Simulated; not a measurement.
# YPt: one candidate structure

Aim: relax YPt from this start, CuPt (L1_1) type (R-3m, No. 166), and see where it ends.

Computed with an electronic-structure code (DFT PBE, scalar-relativistic, plane waves, PAW, unless a step's input says otherwise).

## (1) The system as given

It takes space group R-3m (No. 166, trigonal). Conventional cell: a = 3.160 Å, b = 3.160 Å, c = 15.098 Å, α = 90.00°, β = 90.00°, γ = 120.00°. Around Y (site symmetry -3m) lie 6 Pt at 3.11 Å and 6 Y at 3.16 Å. Pt (site symmetry -3m) has 6 Y at 3.11 Å and 6 Pt at 3.16 Å as nearest neighbours.

Structure file:

```cif
data_structure
_symmetry_space_group_name_H-M 'P 1'
_symmetry_Int_Tables_number 1
_cell_length_a 5.3531
_cell_length_b 5.3531
_cell_length_c 5.3531
_cell_angle_alpha 34.334
_cell_angle_beta 34.334
_cell_angle_gamma 34.334
_cell_volume 43.52
loop_
_atom_site_label
_atom_site_type_symbol
_atom_site_fract_x
_atom_site_fract_y
_atom_site_fract_z
_atom_site_occupancy
Y1 Y 0.00000 0.00000 0.00000 1
Pt1 Pt 0.50000 0.50000 0.50000 1
```

This is candidate A: CuPt (L1_1) type (R-3m, No. 166).

## (2) Quick check of gap, pressure and forces (candidate A)

The input, input.yaml:

```yaml
crystal:
  lattice:
    - [1.5800075595, 0.9122177898, 5.032616671]
    - [-1.5800075595, 0.9122177898, 5.032616671]
    - [0.0, -1.8244355796, 5.032616671]
  atoms:
    - { symbol: "Y", position: [0.0, 0.0, 0.0] }
    - { symbol: Pt, position: [0.5, 0.5, 0.5] }
basis:
  ecutwfc: 420
kpoints:
  mp_grid: { grid: [6, 6, 6] }
hamiltonian:
  xc: pbe
scf:
  occupations: { method: gaussian, width: 0.1 }
  lower_state_search: "off"
output:
  forces: true
  stress: true
  eigenvalues: true
```

Command:

```
$ dft run input.yaml --threads 1 --pin off --max-ram 2560MiB --backend cpu --events-out ev --progress --plain --runs-dir out
```

Standard output, shortened:

```text
[...]
SCF converged after 6 iterations
Free energy (F): -16372.378836 eV
[...]
E sigma→0 (E₀):  -16372.373973 eV
Entropy (-TS):   -0.009727 eV (-4.863 meV/atom)
Fermi energy:    15.081466 eV
[...]
--- Forces (eV/Å), atoms counted from 1 ---
  atom   1  Y      0.00000000     0.00000000    -0.00000000
  atom   2  Pt     0.00000000     0.00000000     0.00000000
[...]
--- Stress (GPa, compression-positive) ---
        3.525053       0.000000      -0.000000
        0.000000       3.525053       0.000000
        0.000000       0.000000     -13.674580
  P = ⅓ Tr σ = -2.2082 GPa (-22.082 kbar)
--- Band table (eV; the first three rows and the last of 32) ---
  k-point 0: bands = ["-82.9160", "-37.2157", "-37.0544", "-37.0544", "-27.2559", "-7.2752", "-6.6411", "-6.6411", "8.1594", "10.8415", "12.3880", "12.3880", "13.1062", "13.1062", "14.6182", "16.1462", "17.7058", "17.7058", "20.8757"]
[...]
```

Wall time 1.6 s (1 thread of Arm Neoverse V1, shared host); peak memory 0.31 GiB.

The probe gives pressure -2.2 GPa, largest force 0.00 eV/Å, gap on this mesh none (metal). The gap decides the next run's mesh: 24×24×24 points.

## (3) Full relaxation (candidate A)

Edit input.yaml of step 2 so:

```diff
@@ -11,3 +11,3 @@
 kpoints:
-  mp_grid: { grid: [6, 6, 6] }
+  mp_grid: { grid: [24, 24, 24] }
 hamiltonian:
@@ -16,3 +16,2 @@
   occupations: { method: gaussian, width: 0.1 }
-  lower_state_search: "off"
 output:
@@ -21 +20,6 @@
   eigenvalues: true
+relax:
+  adjacent_minimum: "off"
+  f_tol: 0.01
+  max_steps: 80
+  cell: { stress_tol: 0.05 }
```

Command:

```
$ dft run input.yaml --threads 1 --pin off --max-ram 2560MiB --backend cpu --events-out ev --progress --plain --runs-dir out
```

Standard output:

```text
Warning: RAYON_NUM_THREADS=1 ignored (pool sized by the plan → 1); use --threads N
basis.fft_grid_basis auto: the FFT boxes are laid along the combinations [[1, 0, -1], [0, 1, -1], [0, 0, 1]] of the cell's own vectors, 3.160, 3.160 and 5.353 Å long. The dense box has 24×24×36 points. Along the cell's own vectors, as sized, it would have 36×36×36, 2.25 times as many. Of the 12 symmetry operations that the crystal satisfies within crystal.symmetry.tolerance (time reversal apart; of a slab, those that keep its plane) the dense box along the cell's own vectors carries 12, and the one as laid loses 8 of those. basis.fft_grid_basis: typed keeps the cell's own vectors: state it where this run's energies or levels are differenced outside the engine with another run's, or held beside a run that keeps those vectors.
Engine: dft, aarch64-unknown-linux-gnu
Pseudopotentials: kind: paw
Pseudopotential: Y, paw, valence charge 11, recommended cutoff 420 eV (normal), Y.paw
Pseudopotential: Pt, paw, valence charge 18, recommended cutoff 420 eV (normal), Pt.paw
Functional definition: PBE
  parameter kappa = 0.804
  parameter beta = 0.06672455060314922
  exchange = pbe_x(kappa = kappa, mu = beta*pi^2/3)
  correlation = pbe_c(beta = beta)
Crystal: 2 atoms, lattice volume = 43.521 Å³
Basis set: ecut = 420 eV, 833 PW (Γ), FFT grids on a1−a3, a2−a3, a3, exchange–correlation on 48×48×72 points (8 copies of the dense FFT grid, shifted against one another)
Bands: 19, of which v1, the nominal top of the filled ones, is band 15 counted from 1 (14 counted from 0)
Symmetry: 12 space group operations
Space group: R-3m (ITA 166), of the structure as read, at distance tolerance 3.5e-5 Å
k-points: 1313 of 13824
Non-local potential: Y, projectors of the file, l = 0: 3, l = 1: 2, l = 2: 2, l = 3: 1
Non-local potential: Pt, projectors of the file, l = 0: 3, l = 1: 2, l = 2: 2, l = 3: 1
PAW form: soft (Blöchl's): semilocal exchange-correlation on the pseudo side does not see the compensation charge
PAW one-centre angular grid: Y, 590 points (default); XC on 64 Gauss nodes
PAW one-centre angular grid: Pt, 590 points (default); XC on 64 Gauss nodes
Initial density: superposition of atomic densities (neutral atoms: chi_scale 0, normalization atom), corrected by the library's trained network
Initial wavefunctions: pseudopotential atomic-orbital guess
Functional: x = pbe(κ = 0.804, μ = 0.2195149727645171), c = pbe(β = 0.06672455060314922)
SCF iter   1: F=—  HF=-16372.409040 eV  |F-HF|=—  |Δ(HF+E_count)|=         —  Δρ=6.67e-3  dr2=4.99e-2  ethr=1.77e-3  ⟨swp⟩=4.3  Hψ=99524  notcnv=0
preconditioner: auto → Kerker (q_TF=auto, 2.550 Å⁻¹)  [metal: Δε(μ)=0.000 eV  Ē_g=11.658 eV  σ=0.100 eV  W_gap=0.00  n_scr=16 (ndim 8)  ℏωp=24.5 eV  f_vac=0.000  D(μ)=1.80/eV (n_scr^D=16)]
SCF iter   2: F=—  HF=-16372.406040 eV  |F-HF|=—  |Δ(HF+E_count)|=   3.00e-3  Δρ=3.28e-3  dr2=1.37e-2  ethr=1.72e-4  ⟨swp⟩=1.0  Hψ=35455  notcnv=0
SCF iter   3: F=—  HF=-16372.404452 eV  |F-HF|=—  |Δ(HF+E_count)|=   1.59e-3  Δρ=6.53e-4  dr2=3.56e-4  ethr=4.73e-5  ⟨swp⟩=1.1  Hψ=24886  notcnv=0
SCF iter   4: F=—  HF=-16372.404409 eV  |F-HF|=—  |Δ(HF+E_count)|=   4.37e-5  Δρ=1.31e-4  dr2=6.68e-6  ethr=1.23e-6  ⟨swp⟩=2.5  Hψ=39307  notcnv=0
SCF iter   5: F=—  HF=-16372.404408 eV  |F-HF|=—  |Δ(HF+E_count)|=   8.18e-7  Δρ=2.36e-5  dr2=2.50e-7  ethr=2.30e-8  ⟨swp⟩=2.0  Hψ=35611  notcnv=0
SCF iter   6: F=-16372.404408 eV  HF=-16372.404408 eV  |F-HF|=1.91e-9  |Δ(HF+E_count)|=   1.08e-8  Δρ=5.33e-6  dr2=1.36e-8  ethr=3.45e-10  ⟨swp⟩=5.3  Hψ=94576  notcnv=0
SCF 1 converged in 6 iterations: F = -16372.404408 eV  dr2 = 1.36e-8
relax step   1: F+E_penalty+E_count = -16372.40440795 eV  Δ(F+E_penalty+E_count) = +0.000e0 eV  max|allowed force component| = 1.262e-29 eV/Å  Δτ_max = 0.0000 Å  P = -2.534 GPa  Ω = 43.521 Å³  (6 SCF iters, dr2 threshold 1.00e-7 eV, accepted)
Crystal: 2 atoms, lattice volume = 42.520 Å³
Basis set: ecut = 420 eV, 861 PW (Γ), FFT grids on a1−a3, a2−a3, a3, exchange–correlation on 48×48×72 points (8 copies of the dense FFT grid, shifted against one another)
Initial density: handed on by an earlier stage of this run
Initial wavefunctions: those handed on with the density
iter 1 solved again at ethr=6.15e-5 eV; its pass at ethr=3.10e-3 eV (dr2=1.78e-2 eV) is discarded
SCF iter   1: F=—  HF=-16372.612867 eV  |F-HF|=—  |Δ(HF+E_count)|=         —  Δρ=6.49e-3  dr2=1.79e-2  ethr=6.15e-5  ⟨swp⟩=1.1  Hψ=156241  notcnv=0
preconditioner: auto → Kerker (q_TF=auto, 2.560 Å⁻¹)  [metal: Δε(μ)=0.002 eV  Ē_g=11.765 eV  σ=0.100 eV  W_gap=0.01  n_scr=14 (ndim 8)  ℏωp=24.8 eV  f_vac=0.000  D(μ)=1.73/eV (n_scr^D=16)]
SCF iter   2: F=—  HF=-16372.611046 eV  |F-HF|=—  |Δ(HF+E_count)|=   1.82e-3  Δρ=3.96e-3  dr2=7.57e-3  ethr=6.15e-5  ⟨swp⟩=1.0  Hψ=24947  notcnv=0
SCF iter   3: F=—  HF=-16372.609941 eV  |F-HF|=—  |Δ(HF+E_count)|=   1.10e-3  Δρ=5.67e-4  dr2=1.11e-4  ethr=2.61e-5  ⟨swp⟩=2.0  Hψ=37459  notcnv=0
SCF iter   4: F=—  HF=-16372.609938 eV  |F-HF|=—  |Δ(HF+E_count)|=   2.85e-6  Δρ=1.35e-4  dr2=1.05e-5  ethr=3.83e-7  ⟨swp⟩=2.5  Hψ=42884  notcnv=0
SCF iter   5: F=—  HF=-16372.609939 eV  |F-HF|=—  |Δ(HF+E_count)|=   4.56e-7  Δρ=3.62e-5  dr2=4.41e-7  ethr=3.61e-8  ⟨swp⟩=1.0  Hψ=24959  notcnv=0
SCF iter   6: F=-16372.609939 eV  HF=-16372.609939 eV  |F-HF|=3.83e-9  |Δ(HF+E_count)|=   1.67e-7  Δρ=7.13e-6  dr2=1.68e-8  ethr=6.90e-10  ⟨swp⟩=5.0  Hψ=100137  notcnv=0
SCF 2 converged in 6 iterations: F = -16372.609939 eV  dr2 = 1.68e-8
relax step   2: F+E_penalty+E_count = -16372.60993869 eV  Δ(F+E_penalty+E_count) = -2.055e-1 eV  max|allowed force component| = 2.146e-28 eV/Å  Δτ_max = 0.0000 Å  P = +1.193 GPa  Ω = 42.520 Å³  energy of the carried Pulay correction = +2.031e-4 eV  (6 SCF iters, dr2 threshold 2.00e-7 eV, accepted)
Crystal: 2 atoms, lattice volume = 43.607 Å³
Basis set: ecut = 420 eV, 867 PW (Γ), FFT grids on a1−a3, a2−a3, a3, exchange–correlation on 48×48×72 points (8 copies of the dense FFT grid, shifted against one another)
iter 1 solved again at ethr=1.93e-3 eV; its pass at ethr=3.10e-3 eV (dr2=5.59e-1 eV) is discarded
SCF iter   1: F=—  HF=-16372.998670 eV  |F-HF|=—  |Δ(HF+E_count)|=         —  Δρ=2.17e-2  dr2=5.63e-1  ethr=1.93e-3  ⟨swp⟩=1.0  Hψ=151136  notcnv=0
preconditioner: auto → Kerker (q_TF=auto, 2.549 Å⁻¹)  [metal: Δε(μ)=0.000 eV  Ē_g=11.869 eV  σ=0.100 eV  W_gap=0.00  n_scr=14 (ndim 8)  ℏωp=24.5 eV  f_vac=0.000  D(μ)=1.10/eV (n_scr^D=2)]
SCF iter   2: F=—  HF=-16372.922822 eV  |F-HF|=—  |Δ(HF+E_count)|=   7.58e-2  Δρ=8.10e-3  dr2=5.28e-2  ethr=1.93e-3  ⟨swp⟩=2.0  Hψ=30453  notcnv=0
SCF iter   3: F=—  HF=-16372.912271 eV  |F-HF|=—  |Δ(HF+E_count)|=   1.06e-2  Δρ=4.21e-3  dr2=1.38e-2  ethr=1.82e-4  ⟨swp⟩=1.0  Hψ=32139  notcnv=0
SCF iter   4: F=—  HF=-16372.908273 eV  |F-HF|=—  |Δ(HF+E_count)|=   4.00e-3  Δρ=9.02e-4  dr2=4.77e-4  ethr=4.77e-5  ⟨swp⟩=2.2  Hψ=34554  notcnv=0
SCF iter   5: F=—  HF=-16372.908180 eV  |F-HF|=—  |Δ(HF+E_count)|=   9.30e-5  Δρ=3.16e-4  dr2=6.58e-5  ethr=1.64e-6  ⟨swp⟩=2.1  Hψ=34491  notcnv=0
SCF iter   6: F=—  HF=-16372.908182 eV  |F-HF|=—  |Δ(HF+E_count)|=   2.24e-6  Δρ=1.22e-4  dr2=1.34e-5  ethr=2.27e-7  ⟨swp⟩=2.2  Hψ=32629  notcnv=0
SCF iter   7: F=-16372.908181 eV  HF=-16372.908181 eV  |F-HF|=7.94e-8  |Δ(HF+E_count)|=   1.19e-6  Δρ=1.67e-5  dr2=1.61e-7  ethr=6.90e-10  ⟨swp⟩=4.4  Hψ=99239  notcnv=0
the search or the solves at the SCF's close seem to have found levels that the self-consistency loop had missed (the run counts 2). By its estimate they hold under 1e-12 electrons; where the run keeps them, the occupations were computed again with them
SCF 3 converged in 7 iterations: F = -16372.908181 eV  dr2 = 1.61e-7
relax step   3: F+E_penalty+E_count = -16372.90818112 eV  Δ(F+E_penalty+E_count) = -2.982e-1 eV  max|allowed force component| = 5.322e-28 eV/Å  Δτ_max = 0.0000 Å  P = +1.339 GPa  Ω = 43.607 Å³  energy of the carried Pulay correction = +8.616e-5 eV  (7 SCF iters, dr2 threshold 2.00e-7 eV, accepted)
[... from here on, the SCF cycles and remarks between the steps are left out ...]
relax step   4: F+E_penalty+E_count = -16373.18626814 eV  Δ(F+E_penalty+E_count) = -2.781e-1 eV  max|allowed force component| = 8.415e-30 eV/Å  Δτ_max = 0.0000 Å  P = +3.330 GPa  Ω = 43.684 Å³  energy of the carried Pulay correction = +1.249e-4 eV  (7 SCF iters, dr2 threshold 2.00e-7 eV, accepted)
relax step   5: F+E_penalty+E_count = -16373.44363818 eV  Δ(F+E_penalty+E_count) = -2.574e-1 eV  max|allowed force component| = 9.466e-30 eV/Å  Δτ_max = 0.0000 Å  P = +3.308 GPa  Ω = 44.577 Å³  energy of the carried Pulay correction = +4.426e-5 eV  (7 SCF iters, dr2 threshold 2.00e-7 eV, accepted)
relax step   6: F+E_penalty+E_count = -16373.62387036 eV  Δ(F+E_penalty+E_count) = -1.802e-1 eV  max|allowed force component| = 8.415e-30 eV/Å  Δτ_max = 0.0000 Å  P = +1.485 GPa  Ω = 45.757 Å³  energy of the carried Pulay correction = -7.457e-5 eV  (7 SCF iters, dr2 threshold 2.00e-7 eV, accepted)
relax step   7: F+E_penalty+E_count = -16373.68285371 eV  Δ(F+E_penalty+E_count) = -5.898e-2 eV  max|allowed force component| = 1.304e-28 eV/Å  Δτ_max = 0.0000 Å  P = -0.643 GPa  Ω = 46.297 Å³  energy of the carried Pulay correction = -9.391e-5 eV  (6 SCF iters, dr2 threshold 2.00e-7 eV, accepted)
relax step   8: F+E_penalty+E_count = -16373.68395243 eV  Δ(F+E_penalty+E_count) = -1.099e-3 eV  max|allowed force component| = 3.787e-29 eV/Å  Δτ_max = 0.0000 Å  P = +0.058 GPa  Ω = 46.111 Å³  energy of the carried Pulay correction = -7.352e-5 eV  (4 SCF iters, dr2 threshold 2.00e-7 eV, accepted)
relax step   9: F+E_penalty+E_count = -16373.68398269 eV  Δ(F+E_penalty+E_count) = -3.026e-5 eV  max|allowed force component| = 2.524e-29 eV/Å  Δτ_max = 0.0000 Å  P = -0.002 GPa  Ω = 46.122 Å³  energy of the carried Pulay correction = -7.419e-5 eV  (4 SCF iters, dr2 threshold 2.90e-8 eV, accepted)
relax step  10: F+E_penalty+E_count = -16373.77846614 eV  Δ(F+E_penalty+E_count) = -9.448e-2 eV  max|allowed force component| = 1.262e-29 eV/Å  Δτ_max = 0.0000 Å  P = +3.174 GPa  Ω = 46.122 Å³  stress off target by 4.67e0 GPa  SCF on the basis re-selected at this cell (its energy is not comparable with the rows above)  (8 SCF iters)
relax step  11: F+E_penalty+E_count = -16373.82902406 eV  Δ(F+E_penalty+E_count) = -5.056e-2 eV  max|allowed force component| = 3.366e-29 eV/Å  Δτ_max = 0.0000 Å  P = +1.688 GPa  Ω = 46.996 Å³  energy of the carried Pulay correction = -1.280e-4 eV  (6 SCF iters, dr2 threshold 2.00e-7 eV, accepted)
relax step  12: F+E_penalty+E_count = -16373.85368532 eV  Δ(F+E_penalty+E_count) = -2.466e-2 eV  max|allowed force component| = 4.628e-29 eV/Å  Δτ_max = 0.0000 Å  P = +0.236 GPa  Ω = 47.832 Å³  energy of the carried Pulay correction = -2.600e-4 eV  (6 SCF iters, dr2 threshold 2.00e-7 eV, accepted)
relax step  13: F+E_penalty+E_count = -16373.85376446 eV  Δ(F+E_penalty+E_count) = -7.914e-5 eV  max|allowed force component| = 1.052e-29 eV/Å  Δτ_max = 0.0000 Å  P = -0.039 GPa  Ω = 47.980 Å³  energy of the carried Pulay correction = -2.889e-4 eV  (4 SCF iters, dr2 threshold 1.71e-7 eV, accepted)
relax step  14: F+E_penalty+E_count = -16373.85377286 eV  Δ(F+E_penalty+E_count) = -8.396e-6 eV  max|allowed force component| = 1.630e-29 eV/Å  Δτ_max = 0.0000 Å  P = -0.001 GPa  Ω = 47.959 Å³  energy of the carried Pulay correction = -2.845e-4 eV  (5 SCF iters, dr2 threshold 6.86e-9 eV, accepted)
Basis set: ecut = 420 eV, 941 PW (Γ), FFT grids on a1−a3, a2−a3, a3, exchange–correlation on 60×60×60 points (8 copies of the dense FFT grid, shifted against one another)
iter 1 solved again at ethr=8.30e-8 eV; its pass at ethr=3.10e-3 eV (dr2=2.41e-5 eV) is discarded
SCF iter   1: F=—  HF=-16373.853933 eV  |F-HF|=—  |Δ(HF+E_count)|=         —  Δρ=2.16e-4  dr2=1.38e-6  ethr=8.30e-8  ⟨swp⟩=3.0  Hψ=167940  notcnv=0
SCF iter   2: F=—  HF=-16373.854001 eV  |F-HF|=—  |Δ(HF+E_count)|=   6.84e-5  Δρ=1.09e-4  dr2=3.32e-7  ethr=4.74e-9  ⟨swp⟩=1.0  Hψ=25433  notcnv=0
SCF iter   3: F=—  HF=-16373.854025 eV  |F-HF|=—  |Δ(HF+E_count)|=   2.37e-5  Δρ=5.06e-6  dr2=3.10e-9  ethr=1.15e-9  ⟨swp⟩=2.0  Hψ=39619  notcnv=0
SCF iter   4: F=—  HF=-16373.854025 eV  |F-HF|=—  |Δ(HF+E_count)|=   2.01e-8  Δρ=6.06e-7  dr2=2.14e-10  ethr=1.07e-11  ⟨swp⟩=2.0  Hψ=40236  notcnv=0
SCF iter   5: F=—  HF=-16373.854025 eV  |F-HF|=—  |Δ(HF+E_count)|=  9.09e-12  Δρ=2.75e-7  dr2=6.82e-11  ethr=1.00e-12  ⟨swp⟩=5.4  Hψ=97219  notcnv=0
SCF iter   6: F=-16373.854025 eV  HF=-16373.854025 eV  |F-HF|=3.64e-12  |Δ(HF+E_count)|=  5.46e-12  Δρ=1.18e-7  dr2=9.74e-12  ethr=1.00e-12  ⟨swp⟩=4.0  Hψ=102011  notcnv=0
SCF 15 converged in 6 iterations: F = -16373.854025 eV  dr2 = 9.74e-12
relax step  15: F+E_penalty+E_count = -16373.85402476 eV  Δ(F+E_penalty+E_count) = -2.519e-4 eV  max|allowed force component| = 2.498e-30 eV/Å  Δτ_max = 0.0000 Å  P = -0.002 GPa  Ω = 47.959 Å³  stress off target by 1.60e-2 GPa  SCF on the basis re-selected at this cell (its energy is not comparable with the rows above)  (6 SCF iters)
basis re-selected at this cell: Δ(F+E_penalty+E_count) = -2.519e-4 eV, ΔP = -0.002 GPa vs the last step (what re-selecting the basis moved, of the pressure what is left beyond the Pulay correction that the steps carried, after the strain that the cell walked since its last selection, with what the two solves' SCF thresholds leave and, on support functions, any second-order correction that the steps lacked; it is no measure of the basis error at this ecutwfc). The dense FFT grid was sized anew with the basis: this SCF ran on 30×30×30 points, the steps before it on 27×27×30, so part of this shift can come from that change (see relax.cell in the input reference). This SCF's stress stands 1.60e-2 GPa from its target on what of the cell is left free (relax.cell.stress_tol is 5.00e-2 GPa) and its largest allowed force component is 2.50e-30 eV/Å (relax.f_tol is 1.00e-2 eV/Å): within both
SCF converged after 6 iterations
Free energy (F): -16373.854025 eV
Harris-Foulkes:  -16373.854025 eV  (|F-HF|=3.64e-12)
Internal energy: -16373.846800 eV  (E = F + TS)
E sigma→0 (E₀):  -16373.850412 eV
Entropy (-TS):   -0.007225 eV (-3.612 meV/atom)
Fermi energy:    13.439354 eV
--- Per-component energies (eV) ---
  E_band       = -378.347036
  E_kinetic    = 946.431922
  E_local      = -2809.090456  (includes V_loc(G=0)·N_el)
  E_nonlocal   = 250.353140
  E_hartree    = 1041.447059
  E_xc         = -436.470475
  E_vxc        = -503.524842  (∫ρ·V_xc dr)
  E_paw        = -12280.790418  (= ΣΔE_a)
  E_vpaw       = -345.411227  (= ΣTr[D̂ρ^β])
  E_aug_tail   = 0.000214  (compensation charges beyond the density's cutoff)
  E_ewald      = -3085.727786
  E_smearing   = -0.007225  (= −TS)
  E_closure    = 0.000000  (closes the sum)
  Σ components = -16373.854025   (vs F -16373.854025, Δ=0.00e0)
--- Forces (eV/Å), atoms counted from 1 ---
  atom   1  Y      0.00000000     0.00000000    -0.00000000
  atom   2  Pt     0.00000000     0.00000000     0.00000000
  max |Σ_I F_I| component: 5.26e-30 eV/Å
--- Stress (GPa, compression-positive) ---
        0.004453       0.000000       0.000000
        0.000000       0.004453       0.000000
        0.000000       0.000000      -0.016036
  P = ⅓ Tr σ = -0.0024 GPa (-0.024 kbar)
--- Band table (eV; the first three rows and the last of 1313) ---
  k-point 0: bands = ["-84.5506", "-38.8031", "-38.8026", "-38.8026", "-29.0526", "-8.9919", "-8.9919", "-8.9919", "7.0758", "9.5988", "9.5988", "9.8951", "9.8984", "9.8984", "17.2068", "17.2084", "17.2084", "19.1588", "19.1588"]
  k-point 1: bands = ["-84.5506", "-38.8031", "-38.8027", "-38.8026", "-29.0523", "-8.9954", "-8.9928", "-8.9928", "7.1088", "9.6135", "9.6135", "9.8988", "9.9084", "9.9112", "17.1374", "17.1890", "17.1905", "19.0051", "19.0056"]
  k-point 2: bands = ["-84.5506", "-38.8032", "-38.8028", "-38.8026", "-29.0514", "-9.0058", "-8.9955", "-8.9954", "7.2073", "9.6571", "9.6572", "9.9022", "9.9465", "9.9493", "16.9330", "17.1287", "17.1307", "18.6484", "18.6496"]
  k-point 1312: bands = ["-84.5506", "-38.8080", "-38.8031", "-38.8031", "-29.0346", "-9.1942", "-9.0440", "-9.0440", "9.6653", "10.5818", "10.5818", "11.0461", "11.0461", "11.2315", "11.8939", "14.2942", "14.2942", "17.1812", "17.1812"]
--- Relaxed structure (13 steps of the walk, 13 accepted, 2 SCFs on fresh bases) ---
  F+E_penalty+E_count = -16373.85402476 eV   max|allowed force component| = 2.498e-30 eV/Å   (the final SCF, on the basis selected at the relaxed cell)
  cell:  # Å, volume = 47.9591 Å³
    - [2.0386096819312534, 1.1769918486355866, 3.3312918496995003]
    - [-2.0386096819312534, 1.1769918486355866, 3.3312918496995003]
    - [-1.3085507745597251e-33, -2.3539836972711723, 3.3312918496995003]
  atoms:
    - { symbol: Y, position: [8.52746810467957e-35, 7.943939629166332e-35, 8.084506782149151e-35] }
    - { symbol: Pt, position: [0.49999999999999994, 0.49999999999999994, 0.5] }
```

Run time: 16 min. Hardware: 1 thread of Arm Neoverse V1, shared host; peak memory 1.4 GiB.

Step by step:

| step | E - E(step 1) (eV/cell) | largest force component (eV/Å) | pressure (GPa) | volume (Å³) |
| --- | --- | --- | --- | --- |
| 1 | 0.0000 | 0.0000 | -2.53 | 43.52 |
| 2 | -0.2055 | 0.0000 | 1.19 | 42.52 |
| 3 | -0.5038 | 0.0000 | 1.34 | 43.61 |
| 4 | -0.7819 | 0.0000 | 3.33 | 43.68 |
| 5 | -1.0392 | 0.0000 | 3.31 | 44.58 |
| 6 | -1.2195 | 0.0000 | 1.49 | 45.76 |
| 7 | -1.2784 | 0.0000 | -0.64 | 46.30 |
| 8 | -1.2795 | 0.0000 | 0.06 | 46.11 |
| 9 | -1.2796 | 0.0000 | 0.00 | 46.12 |
| 10 | -1.3741 | 0.0000 | 3.17 | 46.12 |
| 11 | -1.4246 | 0.0000 | 1.69 | 47.00 |
| 12 | -1.4493 | 0.0000 | 0.24 | 47.83 |
| 13 | -1.4494 | 0.0000 | -0.04 | 47.98 |
| 14 | -1.4494 | 0.0000 | 0.00 | 47.96 |
| 15 | -1.4496 | 0.0000 | 0.00 | 47.96 |

Step 1 is the start. Steps 10, 15 each repeat the geometry before them on a plane-wave basis chosen anew, so the energy can jump there without any move.

Lengths and angles in the start's conventional setting:

|  | before | after | change |
| --- | --- | --- | --- |
| a (Å) | 3.160 | 4.077 | +29.0 % |
| b (Å) | 3.160 | 4.077 | +29.0 % |
| c (Å) | 15.098 | 9.994 | -33.8 % |
| volume (Å³/atom) | 21.76 | 23.98 | +10.2 % |
| shortest distance (Å) | 3.108 | 2.884 | -7.2 % |
| space group (0.01 Å) | R-3m | Fm-3m | changed |

The run keeps the 12 symmetry operations of the start, so it could not have lowered the symmetry.

[end of part 1 of 2]
